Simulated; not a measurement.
# Li2NbO3: the cost of one run

Method: DFT PBE, scalar-relativistic, plane waves, PAW.

### Step 1. Starting point

Symmetry: C2/c, No. 15, monoclinic system. Conventional cell: a = 5.387 Å, b = 8.858 Å, c = 5.205 Å, α = 90.00°, β = 111.98°, γ = 90.00°. Around Li (site symmetry 2) lie 6 O at 2.04 to 2.20 Å. Li (site symmetry 2) is surrounded by 6 O at 2.07 to 2.25 Å. Nb (site symmetry 2) is surrounded by 6 O at 2.07 to 2.14 Å. Around O (site symmetry 1) lie 4 Li at 2.04 to 2.25 Å and 2 Nb at 2.07 to 2.14 Å. O (site symmetry -1) is surrounded by 2 Nb at 2.09 Å and 4 Li at 2.11 to 2.20 Å.

Coordinates:

```xyz
48
Lattice="0.7457 4.4292 4.8267 0.7457 -4.4292 4.8267 10.7747 0.0000 0.0000" Properties=species:S:1:pos:R:3 pbc="T T T"
Li    2.9523   -2.3288    6.0334
Li    5.6460    2.1004    6.0334
Li    8.3397   -2.3288    6.0334
Li   11.0334    2.1004    6.0334
Li    2.2067   -0.7093    1.2067
Li    7.5940   -0.7093    1.2067
Li    5.6460   -0.7093    6.0334
Li   11.0334   -0.7093    6.0334
Li    1.2327    0.7093    3.6200
Li    6.6200    0.7093    3.6200
Li    4.6720    0.7093    8.4468
Li   10.0594    0.7093    8.4468
Li    1.2327   -2.1004    3.6200
Li    3.9263    2.3288    3.6200
Li    6.6200   -2.1004    3.6200
Li    9.3137    2.3288    3.6200
Nb    4.9004    0.7466    1.2067
Nb    2.9523    0.7466    6.0334
Nb   10.2877    0.7466    1.2067
Nb    8.3397    0.7466    6.0334
Nb    3.9263   -0.7466    3.6200
Nb    1.9783   -0.7466    8.4468
Nb    9.3137   -0.7466    3.6200
Nb    7.3657   -0.7466    8.4468
O     3.1259    0.7139    2.3951
O     1.1779    0.7139    7.2219
O     8.5133    0.7139    2.3951
O     6.5652    0.7139    7.2219
O     2.1519   -0.7139    4.8085
O     4.8456    3.7153    4.8085
O     7.5392   -0.7139    4.8085
O    10.2329    3.7153    4.8085
O     2.0925    2.2146    4.8267
O     4.7862   -2.2146    4.8267
O     7.4799    2.2146    4.8267
O    10.1735   -2.2146    4.8267
O     2.0331   -3.7153    4.8449
O     4.7268    0.7139    4.8449
O     7.4205   -3.7153    4.8449
O    10.1142    0.7139    4.8449
O     0.3728    2.2146    2.4134
O     3.0665   -2.2146    2.4134
O     5.7602    2.2146    2.4134
O     8.4539   -2.2146    2.4134
O     5.7008   -0.7139    2.4316
O     3.7528   -0.7139    7.2583
O    11.0882   -0.7139    2.4316
O     9.1401   -0.7139    7.2583
```

The runs take a perfect supercell of 48 atoms; the defect goes to fractional position (0.362, 0.888, 0.188).

### Step 2. The perfect supercell

input.yaml reads:

```yaml
crystal:
  lattice:
    - [0.745665, 4.429164, 4.826718]
    - [0.745665, -4.429164, 4.826718]
    - [10.774716, 0.0, 0.0]
  atoms:
    - { symbol: Li, position: [0.362108, 0.887892, 0.1875] }
    - { symbol: Li, position: [0.862108, 0.387892, 0.4375] }
    - { symbol: Li, position: [0.362108, 0.887892, 0.6875] }
    - { symbol: Li, position: [0.862108, 0.387892, 0.9375] }
    - { symbol: Li, position: [0.044924, 0.205076, 0.1875] }
    - { symbol: Li, position: [0.044924, 0.205076, 0.6875] }
    - { symbol: Li, position: [0.544924, 0.705076, 0.4375] }
    - { symbol: Li, position: [0.544924, 0.705076, 0.9375] }
    - { symbol: Li, position: [0.455076, 0.294924, 0.0625] }
    - { symbol: Li, position: [0.455076, 0.294924, 0.5625] }
    - { symbol: Li, position: [0.955076, 0.794924, 0.3125] }
    - { symbol: Li, position: [0.955076, 0.794924, 0.8125] }
    - { symbol: Li, position: [0.137892, 0.612108, 0.0625] }
    - { symbol: Li, position: [0.637892, 0.112108, 0.3125] }
    - { symbol: Li, position: [0.137892, 0.612108, 0.5625] }
    - { symbol: Li, position: [0.637892, 0.112108, 0.8125] }
    - { symbol: Nb, position: [0.209277, 0.040723, 0.4375] }
    - { symbol: Nb, position: [0.709277, 0.540723, 0.1875] }
    - { symbol: Nb, position: [0.209277, 0.040723, 0.9375] }
    - { symbol: Nb, position: [0.709277, 0.540723, 0.6875] }
    - { symbol: Nb, position: [0.290723, 0.459277, 0.3125] }
    - { symbol: Nb, position: [0.790723, 0.959277, 0.0625] }
    - { symbol: Nb, position: [0.290723, 0.459277, 0.8125] }
    - { symbol: Nb, position: [0.790723, 0.959277, 0.5625] }
    - { symbol: O, position: [0.328702, 0.167522, 0.255773] }
    - { symbol: O, position: [0.828702, 0.667522, 0.005773] }
    - { symbol: O, position: [0.328702, 0.167522, 0.755773] }
    - { symbol: O, position: [0.828702, 0.667522, 0.505773] }
    - { symbol: O, position: [0.417522, 0.578702, 0.130773] }
    - { symbol: O, position: [0.917521, 0.078703, 0.380773] }
    - { symbol: O, position: [0.417522, 0.578702, 0.630773] }
    - { symbol: O, position: [0.917522, 0.078703, 0.880773] }
    - { symbol: O, position: [0.75, 0.25, 0.125] }
    - { symbol: O, position: [0.25, 0.75, 0.375] }
    - { symbol: O, position: [0.75, 0.25, 0.625] }
    - { symbol: O, position: [0.25, 0.75, 0.875] }
    - { symbol: O, position: [0.082478, 0.921298, 0.119227] }
    - { symbol: O, position: [0.582478, 0.421298, 0.369227] }
    - { symbol: O, position: [0.082479, 0.921298, 0.619227] }
    - { symbol: O, position: [0.582478, 0.421298, 0.869227] }
    - { symbol: O, position: [0.5, 0.0, 0.0] }
    - { symbol: O, position: [0.0, 0.5, 0.25] }
    - { symbol: O, position: [0.5, 0.0, 0.5] }
    - { symbol: O, position: [0.0, 0.5, 0.75] }
    - { symbol: O, position: [0.171298, 0.332478, 0.494227] }
    - { symbol: O, position: [0.671298, 0.832478, 0.244227] }
    - { symbol: O, position: [0.171298, 0.332478, 0.994227] }
    - { symbol: O, position: [0.671298, 0.832478, 0.744227] }
basis:
  ecutwfc: 420
  fft_grid_basis: typed
kpoints:
  mp_grid: { grid: [2, 2, 1] }
hamiltonian:
  xc: pbe
  pseudopotentials: { kind: paw }
scf:
  occupations: { method: gaussian, width: 0.05 }
output:
  forces: true
  stress: false
  eigenvalues: true
  bader: false
  write_density: true
  volumetric_format: npy
```

Started as:

```
$ dft run input.yaml --threads 4 --pin off --max-ram 10240MiB --backend cpu --events-out ev --progress --plain --runs-dir out
```

What time and memory should one allow on 4 threads of Arm Neoverse V1, shared host?

About 5 s, with a peak of 1.5 GiB.
